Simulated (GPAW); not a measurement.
GaGe3:

```
Ge Ga
1.0
     0.00000    3.38717    3.38717
     3.38717    0.00000    3.38717
     3.38717    3.38717    0.00000
Ge Ga
3 1
Direct
  0.50000 0.50000 0.50000
  0.75000 0.75000 0.75000
  0.25000 0.25000 0.25000
  0.00000 0.00000 0.00000
```

The cell comes from a database or a generator and needn't be the stable form of this composition.

* Program: GPAW 26.7.0
* Task: relaxation of cell and atoms
* Functional: PBEsol
* Potentials or basis: PAW data sets generated in the run's folder for this functional
* Cutoff: 600 eV
* Basis: pw
* k mesh: 7 × 7 × 7
* Occupations: fermi-dirac, width 0.05 eV
* Spin: no spin polarisation

At the start: pressure -4.1 GPa; volume 19.43 Å³/atom.

Q: Where does the relaxation end?

A: Over 4 steps the energy falls by 16.2 meV/atom and the volume is 18.26 Å³/atom (-6.0 %); space group Fm-3m (No. 225, to 0.05 Å).

Step by step:
| step | energy change (eV) | largest force (eV/Å) | pressure (GPa) | volume (Å³) |
| --- | --- | --- | --- | --- |
| 1 | 0.0000 | 0.0000 | -4.15 | 77.72 |
| 2 | -0.0104 | 0.0000 | -3.84 | 77.30 |
| 3 | -0.0641 | 0.0000 | 0.46 | 72.56 |
| 4 | -0.0648 | 0.0000 | -0.04 | 73.03 |

Final structure:
```
Ge Ga
1.0
     0.00000    3.31755    3.31755
     3.31755    0.00000    3.31755
     3.31755    3.31755    0.00000
Ge Ga
3 1
Direct
  0.50000 0.50000 0.50000
  0.75000 0.75000 0.75000
  0.25000 0.25000 0.25000
  0.00000 0.00000 0.00000
```

Caveat: the real-space grid changes only in steps as the cell moves.

Cost: the PBEsol cell relaxation behind this (4 atoms in its input) needed 2 min of wall time on one thread of Arm Neoverse N1. The host was shared with other jobs.
